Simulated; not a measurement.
# CH₇NSi₂: a few dozen steps of dynamics

Aim: follow CH₇NSi₂ for 50 steps at constant energy (700 K) and see how far bonds stretch and how energy moves between motion and potential.

The runs use an electronic-structure code, Gaussian basis; BLYP/def2-SVP.

## 1. Structure used throughout

The geometry comes from an earlier relaxation with PBE0-D4 in a triple-zeta def2 set; it is a stationary point, not always the lowest conformer.

11 atoms, charge 0, spin multiplicity 1.

Atoms are counted from 1 here; the program's logs count them from 0.

Bond lengths: C1–N2 1.441 Å, C1–H5 1.094 Å, C1–H6 1.094 Å, C1–H7 1.096 Å, N2–Si3 1.730 Å, N2–Si4 1.730 Å, Si3–Si4 2.227 Å, Si3–H8 1.489 Å, Si3–H9 1.490 Å, Si4–H10 1.489 Å, Si4–H11 1.490 Å. Angles: N2–C1–H5 110.9°, N2–C1–H6 110.9°, N2–C1–H7 111.8°, H5–C1–H6 107.6°, H5–C1–H7 107.8°, H6–C1–H7 107.8°, C1–N2–Si3 139.9°, C1–N2–Si4 139.9°, Si3–N2–Si4 80.1°, N2–Si3–Si4 49.9°, N2–Si3–H8 116.8°, N2–Si3–H9 117.5°, Si4–Si3–H8 125.1°, Si4–Si3–H9 124.4°, H8–Si3–H9 108.8°, N2–Si4–Si3 49.9°, N2–Si4–H10 116.8°, N2–Si4–H11 117.5° and more.

## 2. The run

The input, in.yaml:

```yaml
crystal:
  periodic: [false, false, false]
  atoms:
    - {symbol: C, position_ang: [-0.619621, 1.421902, -0.337025]}
    - {symbol: N, position_ang: [-0.076265, 0.122166, -0.035342]}
    - {symbol: Si, position_ang: [0.188907, -0.918671, 1.320792]}
    - {symbol: Si, position_ang: [0.738828, -1.186349, -0.820167]}
    - {symbol: H, position_ang: [-1.001845, 1.455972, -1.361161]}
    - {symbol: H, position_ang: [-1.449834, 1.662178, 0.333220]}
    - {symbol: H, position_ang: [0.132740, 2.212192, -0.234316]}
    - {symbol: H, position_ang: [-1.020159, -1.493836, 1.972559]}
    - {symbol: H, position_ang: [1.127225, -0.447554, 2.377622]}
    - {symbol: H, position_ang: [-0.047238, -1.967462, -1.814869]}
    - {symbol: H, position_ang: [2.092663, -0.917639, -1.380711]}
basis:
  gaussian: {orbitals: def2-SVP}
magnetization: {spin_polarized: true, initial_magnetization: 0}
hamiltonian: {xc: {name: BLYP}}
md: {timestep: 1 fs, n_steps: 50, ensemble: nve, temperature: 700, initial_velocities: maxwell_boltzmann, seed: 380}
```

Command:

```sh
$ dft run in.yaml --threads 2 --pin off --events-out ev --progress --plain --max-ram 4352MiB
```

The log of the run:

```text
Functional definition: BLYP
  name "BLYP"
  cite "Becke, Phys. Rev. A 38, 3098 (1988) doi:10.1103/PhysRevA.38.3098"
  cite "Lee, Yang & Parr, Phys. Rev. B 37, 785 (1988) doi:10.1103/PhysRevB.37.785"
  parameter beta = 0.0042
  parameter a = 0.04918
  parameter b = 0.132
  parameter c = 0.2533
  parameter d = 0.349
  exchange = b88_x(beta = beta)
  correlation = lyp_c(a = a, b = b, c = c, d = d)
1128 factors; their error is unknown
mean field evaluation 1: about -18375.6837 eV, gradient 4.9e1 eV
mean field evaluation 2: about -18289.5087 eV, gradient 1.2e2 eV
mean field evaluation 4: about -18386.6201 eV, gradient 1.0e1 eV
mean field evaluation 8: about -18387.0957 eV, gradient 3.1e-1 eV
mean field evaluation 16: about -18387.0119 eV, gradient 2.7e-4 eV
mean field -18387.01191469 eV, -675.7102247005 hartree, gradient 3.4e-5 eV, S^2 0.000000; 0 other end points of the search recorded, 0 dependent functions left out
the calculation of the forces begins
reference -18387.01228444 eV, -675.7102382888 hartree; 24, 24 occupied and 75, 75 virtual orbitals, 1128 factors
md step     0: t =     0.00 fs  T =   700.0 K  F+E_penalty+E_count = -18387.01191469 eV  E_kin = 0.814338 eV  conserved = -18386.19757669 eV  (31 SCF iters)
these checks for a lower state are left out or cut short: starts, cluster_reference, orbital_swaps, neighbouring_geometries, increment
1128 factors; their error is unknown
mean field -18386.94125207 eV, -675.7076278971 hartree, gradient 2.4e-5 eV, S^2 0.000000; 0 other end points of the search recorded, 0 dependent functions left out
the calculation of the forces begins
reference -18386.94162275 eV, -675.7076415195 hartree; 24, 24 occupied and 75, 75 virtual orbitals, 1128 factors
md step     1: t =     1.00 fs  T =   642.0 K  F+E_penalty+E_count = -18386.94125207 eV  E_kin = 0.746917 eV  conserved = -18386.19433505 eV  (30 SCF iters)
these checks for a lower state are left out or cut short: starts, cluster_reference, orbital_swaps, neighbouring_geometries, increment
1128 factors; their error is unknown
mean field evaluation 32: about -18386.8416 eV, gradient 2.3e-5 eV
mean field -18386.84158604 eV, -675.7039652383 hartree, gradient 2.3e-5 eV, S^2 0.000000; 0 other end points of the search recorded, 0 dependent functions left out
the calculation of the forces begins
reference -18386.84195759 eV, -675.7039788922 hartree; 24, 24 occupied and 75, 75 virtual orbitals, 1128 factors
md step     2: t =     2.00 fs  T =   559.3 K  F+E_penalty+E_count = -18386.84158604 eV  E_kin = 0.650614 eV  conserved = -18386.19097240 eV  (30 SCF iters)
[... from here on, the SCF cycles and remarks between the steps are left out ...]
md step     3: t =     3.00 fs  T =   491.5 K  F+E_penalty+E_count = -18386.76255604 eV  E_kin = 0.571770 eV  conserved = -18386.19078561 eV  (30 SCF iters)
md step     4: t =     4.00 fs  T =   444.4 K  F+E_penalty+E_count = -18386.70915800 eV  E_kin = 0.517026 eV  conserved = -18386.19213210 eV  (30 SCF iters)
md step     5: t =     5.00 fs  T =   404.3 K  F+E_penalty+E_count = -18386.66260492 eV  E_kin = 0.470386 eV  conserved = -18386.19221914 eV  (31 SCF iters)
md step     6: t =     6.00 fs  T =   368.8 K  F+E_penalty+E_count = -18386.62014983 eV  E_kin = 0.429038 eV  conserved = -18386.19111136 eV  (31 SCF iters)
md step     7: t =     7.00 fs  T =   349.5 K  F+E_penalty+E_count = -18386.59683145 eV  E_kin = 0.406620 eV  conserved = -18386.19021169 eV  (30 SCF iters)
md step     8: t =     8.00 fs  T =   356.6 K  F+E_penalty+E_count = -18386.60523770 eV  E_kin = 0.414802 eV  conserved = -18386.19043523 eV  (31 SCF iters)
md step     9: t =     9.00 fs  T =   386.4 K  F+E_penalty+E_count = -18386.64118730 eV  E_kin = 0.449457 eV  conserved = -18386.19173071 eV  (31 SCF iters)
md step    10: t =    10.00 fs  T =   422.4 K  F+E_penalty+E_count = -18386.68457350 eV  E_kin = 0.491393 eV  conserved = -18386.19318009 eV  (32 SCF iters)
md step    11: t =    11.00 fs  T =   447.4 K  F+E_penalty+E_count = -18386.71396051 eV  E_kin = 0.520514 eV  conserved = -18386.19344671 eV  (32 SCF iters)
md step    12: t =    12.00 fs  T =   459.2 K  F+E_penalty+E_count = -18386.72638150 eV  E_kin = 0.534207 eV  conserved = -18386.19217495 eV  (31 SCF iters)
md step    13: t =    13.00 fs  T =   471.3 K  F+E_penalty+E_count = -18386.73994396 eV  E_kin = 0.548253 eV  conserved = -18386.19169115 eV  (31 SCF iters)
md step    14: t =    14.00 fs  T =   486.5 K  F+E_penalty+E_count = -18386.75993778 eV  E_kin = 0.565952 eV  conserved = -18386.19398599 eV  (32 SCF iters)
md step    15: t =    15.00 fs  T =   479.2 K  F+E_penalty+E_count = -18386.75364561 eV  E_kin = 0.557440 eV  conserved = -18386.19620536 eV  (32 SCF iters)
md step    16: t =    16.00 fs  T =   424.8 K  F+E_penalty+E_count = -18386.68930479 eV  E_kin = 0.494129 eV  conserved = -18386.19517533 eV  (32 SCF iters)
md step    17: t =    17.00 fs  T =   335.0 K  F+E_penalty+E_count = -18386.58143414 eV  E_kin = 0.389672 eV  conserved = -18386.19176220 eV  (32 SCF iters)
md step    18: t =    18.00 fs  T =   251.0 K  F+E_penalty+E_count = -18386.48073260 eV  E_kin = 0.291975 eV  conserved = -18386.18875740 eV  (32 SCF iters)
md step    19: t =    19.00 fs  T =   210.2 K  F+E_penalty+E_count = -18386.43269594 eV  E_kin = 0.244517 eV  conserved = -18386.18817893 eV  (33 SCF iters)
md step    20: t =    20.00 fs  T =   220.5 K  F+E_penalty+E_count = -18386.44649084 eV  E_kin = 0.256468 eV  conserved = -18386.19002247 eV  (33 SCF iters)
md step    21: t =    21.00 fs  T =   259.4 K  F+E_penalty+E_count = -18386.49437977 eV  E_kin = 0.301762 eV  conserved = -18386.19261788 eV  (34 SCF iters)
md step    22: t =    22.00 fs  T =   294.4 K  F+E_penalty+E_count = -18386.53662174 eV  E_kin = 0.342477 eV  conserved = -18386.19414521 eV  (34 SCF iters)
md step    23: t =    23.00 fs  T =   306.2 K  F+E_penalty+E_count = -18386.54991124 eV  E_kin = 0.356258 eV  conserved = -18386.19365285 eV  (33 SCF iters)
md step    24: t =    24.00 fs  T =   301.4 K  F+E_penalty+E_count = -18386.54224733 eV  E_kin = 0.350581 eV  conserved = -18386.19166632 eV  (33 SCF iters)
md step    25: t =    25.00 fs  T =   302.7 K  F+E_penalty+E_count = -18386.54288528 eV  E_kin = 0.352175 eV  conserved = -18386.19071000 eV  (34 SCF iters)
md step    26: t =    26.00 fs  T =   321.0 K  F+E_penalty+E_count = -18386.56549985 eV  E_kin = 0.373474 eV  conserved = -18386.19202586 eV  (34 SCF iters)
md step    27: t =    27.00 fs  T =   342.8 K  F+E_penalty+E_count = -18386.59187025 eV  E_kin = 0.398766 eV  conserved = -18386.19310384 eV  (32 SCF iters)
md step    28: t =    28.00 fs  T =   354.6 K  F+E_penalty+E_count = -18386.60511970 eV  E_kin = 0.412552 eV  conserved = -18386.19256814 eV  (32 SCF iters)
md step    29: t =    29.00 fs  T =   360.0 K  F+E_penalty+E_count = -18386.61062611 eV  E_kin = 0.418777 eV  conserved = -18386.19184959 eV  (34 SCF iters)
md step    30: t =    30.00 fs  T =   366.2 K  F+E_penalty+E_count = -18386.61815690 eV  E_kin = 0.426027 eV  conserved = -18386.19213006 eV  (34 SCF iters)
md step    31: t =    31.00 fs  T =   370.7 K  F+E_penalty+E_count = -18386.62426986 eV  E_kin = 0.431210 eV  conserved = -18386.19306001 eV  (33 SCF iters)
md step    32: t =    32.00 fs  T =   363.3 K  F+E_penalty+E_count = -18386.61625852 eV  E_kin = 0.422678 eV  conserved = -18386.19358062 eV  (32 SCF iters)
md step    33: t =    33.00 fs  T =   339.0 K  F+E_penalty+E_count = -18386.58746139 eV  E_kin = 0.394430 eV  conserved = -18386.19303098 eV  (33 SCF iters)
md step    34: t =    34.00 fs  T =   306.1 K  F+E_penalty+E_count = -18386.54758474 eV  E_kin = 0.356113 eV  conserved = -18386.19147125 eV  (31 SCF iters)
md step    35: t =    35.00 fs  T =   285.4 K  F+E_penalty+E_count = -18386.52178760 eV  E_kin = 0.332060 eV  conserved = -18386.18972758 eV  (31 SCF iters)
md step    36: t =    36.00 fs  T =   297.3 K  F+E_penalty+E_count = -18386.53578224 eV  E_kin = 0.345829 eV  conserved = -18386.18995360 eV  (31 SCF iters)
md step    37: t =    37.00 fs  T =   336.9 K  F+E_penalty+E_count = -18386.58466940 eV  E_kin = 0.391943 eV  conserved = -18386.19272596 eV  (31 SCF iters)
md step    38: t =    38.00 fs  T =   372.5 K  F+E_penalty+E_count = -18386.62787776 eV  E_kin = 0.433374 eV  conserved = -18386.19450402 eV  (33 SCF iters)
md step    39: t =    39.00 fs  T =   381.9 K  F+E_penalty+E_count = -18386.63765691 eV  E_kin = 0.444280 eV  conserved = -18386.19337648 eV  (32 SCF iters)
md step    40: t =    40.00 fs  T =   375.5 K  F+E_penalty+E_count = -18386.62800518 eV  E_kin = 0.436797 eV  conserved = -18386.19120802 eV  (33 SCF iters)
md step    41: t =    41.00 fs  T =   378.8 K  F+E_penalty+E_count = -18386.63075529 eV  E_kin = 0.440703 eV  conserved = -18386.19005274 eV  (31 SCF iters)
md step    42: t =    42.00 fs  T =   407.2 K  F+E_penalty+E_count = -18386.66423864 eV  E_kin = 0.473710 eV  conserved = -18386.19052857 eV  (31 SCF iters)
md step    43: t =    43.00 fs  T =   455.3 K  F+E_penalty+E_count = -18386.72198523 eV  E_kin = 0.529719 eV  conserved = -18386.19226623 eV  (31 SCF iters)
md step    44: t =    44.00 fs  T =   501.7 K  F+E_penalty+E_count = -18386.77798068 eV  E_kin = 0.583605 eV  conserved = -18386.19437547 eV  (31 SCF iters)
md step    45: t =    45.00 fs  T =   520.7 K  F+E_penalty+E_count = -18386.80134642 eV  E_kin = 0.605780 eV  conserved = -18386.19556644 eV  (31 SCF iters)
md step    46: t =    46.00 fs  T =   500.1 K  F+E_penalty+E_count = -18386.77658099 eV  E_kin = 0.581766 eV  conserved = -18386.19481490 eV  (31 SCF iters)
md step    47: t =    47.00 fs  T =   450.2 K  F+E_penalty+E_count = -18386.71687823 eV  E_kin = 0.523777 eV  conserved = -18386.19310085 eV  (30 SCF iters)
md step    48: t =    48.00 fs  T =   392.2 K  F+E_penalty+E_count = -18386.64863947 eV  E_kin = 0.456317 eV  conserved = -18386.19232203 eV  (30 SCF iters)
md step    49: t =    49.00 fs  T =   339.1 K  F+E_penalty+E_count = -18386.58616632 eV  E_kin = 0.394490 eV  conserved = -18386.19167609 eV  (31 SCF iters)
these checks for a lower state are left out or cut short: starts, cluster_reference, orbital_swaps, neighbouring_geometries, increment
1128 factors; their error is unknown
mean field -18386.54052700 eV, -675.6929015224 hartree, gradient 2.4e-5 eV, S^2 0.000000; 0 other end points of the search recorded, 0 dependent functions left out
the calculation of the forces begins
reference -18386.54089096 eV, -675.6929148977 hartree; 24, 24 occupied and 75, 75 virtual orbitals, 1128 factors
1128 factors; their error is unknown
mean field evaluation 416: about -18384.5679 eV, gradient 1.8e1 eV
mean field -18386.54052700 eV, -675.6929015224 hartree, gradient 2.4e-5 eV, S^2 0.000000; 1 other end points of the search recorded, 0 dependent functions left out
the calculation of the forces begins
reference -18386.54089096 eV, -675.6929148977 hartree; 24, 24 occupied and 75, 75 virtual orbitals, 1128 factors
md step    50: t =    50.00 fs  T =   301.1 K  F+E_penalty+E_count = -18386.54052700 eV  E_kin = 0.350226 eV  conserved = -18386.19030053 eV  (33 SCF iters)
Total energy: -18386.54089096 eV, -675.6929148977 hartree
Atom 0 at    -0.635490     1.414105    -0.230924 Å, force    -1.393042     3.829163    -1.313453 eV/Å
Atom 1 at    -0.112092     0.180379    -0.081524 Å, force     1.677141    -4.847290     0.923245 eV/Å
Atom 2 at     0.163407    -0.883074     1.279751 Å, force    -1.542819    -0.798658     0.115281 eV/Å
Atom 3 at     0.781212    -1.251711    -0.815418 Å, force    -1.091257     0.759686    -0.483919 eV/Å
Atom 4 at    -1.582547     1.422901    -0.862005 Å, force     0.553542     0.241774     0.025225 eV/Å
Atom 5 at    -0.945982     1.935070     0.707380 Å, force     0.123511    -0.297862     0.159320 eV/Å
Atom 6 at     0.145308     2.085259    -0.676842 Å, force    -0.513266     0.378538    -0.281774 eV/Å
Atom 7 at    -1.072657    -1.461593     1.982508 Å, force     0.415005     0.130149    -0.145320 eV/Å
Atom 8 at     1.151354    -0.465142     2.237008 Å, force     0.792307     0.357918     1.010163 eV/Å
Atom 9 at     0.179004    -1.963678    -2.029701 Å, force     0.045599     0.128519     0.443348 eV/Å
Atom 10 at     2.175590    -0.935681    -1.077373 Å, force     0.933279     0.118063    -0.452117 eV/Å
Dipole moment:     0.000690     0.008384     0.013282 e Å
```

It took 2.4 min on 2 threads of Arm Neoverse V1, shared host.

## 3. Frames and traces

One row in 4; energies are counted from the first frame:

```
time (fs)  T (K)  potential (meV)  conserved (meV)  C1–N2 (Å)
      0.0    700              0.0             0.00      1.441
      4.0    444            302.8             5.44      1.509
      8.0    357            406.7             7.14      1.522
     12.0    459            285.5             5.40      1.480
     16.0    425            322.6             2.40      1.414
     20.0    220            565.4             7.56      1.395
     24.0    301            469.7             5.91      1.446
     28.0    355            406.8             5.01      1.523
     32.0    363            395.7             4.00      1.586
     36.0    297            476.1             7.62      1.598
     40.0    375            383.9             6.37      1.541
     44.0    502            233.9             3.20      1.444
     48.0    392            363.3             5.26      1.362
```

Positions (Å) and forces (eV/Å) at 50.0 fs:

```xyz
11

C    -0.635    1.414   -0.231   -1.393    3.829   -1.313
N    -0.112    0.180   -0.082    1.677   -4.847    0.923
Si    0.163   -0.883    1.280   -1.543   -0.799    0.115
Si    0.781   -1.252   -0.815   -1.091    0.760   -0.484
H    -1.583    1.423   -0.862    0.554    0.242    0.025
H    -0.946    1.935    0.707    0.124   -0.298    0.159
H     0.145    2.085   -0.677   -0.513    0.379   -0.282
H    -1.073   -1.462    1.983    0.415    0.130   -0.145
H     1.151   -0.465    2.237    0.792    0.358    1.010
H     0.179   -1.964   -2.030    0.046    0.129    0.443
H     2.176   -0.936   -1.077    0.933    0.118   -0.452
```

## 4. Outcome

| quantity | value |
| --- | --- |
| length | 50 steps of 1.0 fs |
| temperature, first and last frame | 700, 301 K |
| temperature, second half | mean 374 K, from 285 to 521 K |
| swing of the potential | 579 meV |
| largest change of the conserved energy | 9.40 meV |
| range of C1–N2 | 1.348 to 1.602 Å |

What this shows: From 700 K at the start the temperature swings between 210 and 700 K: with 11 atoms it has no steady value yet; starting near a minimum, about half of the kinetic energy flows into the potential. The conserved energy moves by 9.40 meV, 1.6 % of the potential's swing, so the step is short enough for this stretch. C1–N2 swings most, by 0.25 Å; no bond breaks. A run of 50 fs gives no averages.
